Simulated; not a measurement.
# WN2: the cost of one run

Program: an electronic-structure code. Level of theory: DFT LDA, scalar-relativistic, plane waves, PAW. These are calculated values, not measurements.

1 further run of the same task is left out (set aside as unsound or not needed). Runs told in other sessions of the task aren't counted.

### Step 1. The system as given

The structure is cubic, space group Fd-3m (No. 227). The conventional cell has a = 8.465 Å, b = 8.465 Å, c = 8.465 Å, α = 90.00°, β = 90.00°, γ = 90.00°. W (site symmetry -43m) has 4 N at 1.83 Å in its first shell of neighbours. N (site symmetry -3m) has 2 W at 1.83 Å in its first shell of neighbours.

Structure file:

```cif
data_structure
_symmetry_space_group_name_H-M 'P 1'
_symmetry_Int_Tables_number 1
_cell_length_a 5.9854
_cell_length_b 5.9854
_cell_length_c 5.9854
_cell_angle_alpha 120.003
_cell_angle_beta 120.003
_cell_angle_gamma 89.995
_cell_volume 151.62
loop_
_atom_site_label
_atom_site_type_symbol
_atom_site_fract_x
_atom_site_fract_y
_atom_site_fract_z
_atom_site_occupancy
W1 W 0.50000 0.50000 0.00000 1
W2 W 0.25000 0.75000 0.50000 1
N1 N 0.87500 0.62428 0.24928 1
N2 N 0.37428 0.12500 0.74928 1
N3 N 0.37500 0.62572 0.75072 1
N4 N 0.37572 0.62500 0.25072 1
```

It goes back to an entry of the Materials Project, which need not be the stable form.

It is the result of an earlier relaxation at this level (volume 25.27 Å³/atom; gap on the mesh: 0.72 eV).

### Step 2. Plan of the line

The energy is mapped over a normal mode and a strain (zone-centre modes of the cell shown) (x along [1 1 0], y along [−1 1 0], z along [0 0 1] of the conventional cell).

- amplitude of mode 7 (301 cm⁻¹), largest displacement in the unstrained cell: 7 values from −0.06 to 0.06 Å
- equal normal strain along x, y and z: 7 values from −2.50 to 2.50 %

Nothing else is relaxed (the pattern is fixed in fractional coordinates). Energies count from the relaxed high-symmetry cell. Points are written as (first, second).

The modes come from a phonon run on the reference cell, made beforehand.

The patterns, per unit of each coordinate (Å):

| atom | x1 | y1 | z1 |
| --- | --- | --- | --- |
| W1 | 1.000 | -0.008 | 0.000 |
| W2 | -1.000 | -0.008 | 0.000 |
| N3 | 0.000 | 0.025 | -0.064 |
| N4 | 0.000 | 0.086 | 0.000 |
| N5 | 0.000 | 0.025 | 0.064 |
| N6 | 0.000 | 0.086 | 0.000 |

### Step 3. Grid point (0.00 Å, −2.50 %)

Contents of input.yaml:

```yaml
crystal:
  lattice:
    - [-2.9177611974, 2.9177611974, 4.126664597]
    - [2.9177611974, -2.9177611974, 4.126664597]
    - [2.9177611974, 2.9177611974, -4.126664597]
  atoms:
    - { symbol: W, position: [0.5, 0.5, 0.0] }
    - { symbol: W, position: [0.25, 0.75, 0.5] }
    - { symbol: "N", position: [0.875, 0.6242789473, 0.2492789473] }
    - { symbol: "N", position: [0.3742789473, 0.125, 0.7492789473] }
    - { symbol: "N", position: [0.375, 0.6257210527, 0.7507210527] }
    - { symbol: "N", position: [0.3757210527, 0.625, 0.2507210527] }
basis:
  ecutwfc: 520.0
kpoints:
  mp_grid: { grid: [6, 6, 6] }
hamiltonian:
  xc: lda
  pseudopotentials: { kind: paw, paw: { folder: soft_1 } }
scf:
  occupations: { method: gaussian, width: 0.05 }
output:
  forces: true
  stress: true
  eigenvalues: true
```

Run with:

```bash
> dft run input.yaml --threads 2 --pin off --max-ram 4096MiB --backend cpu --events-out ev --progress --plain --runs-dir out
```

**Question.** How long does this run take on 2 threads of Arm Neoverse N1, shared host, and how much memory does it need?

About 14 s, with a peak of 0.43 GiB.
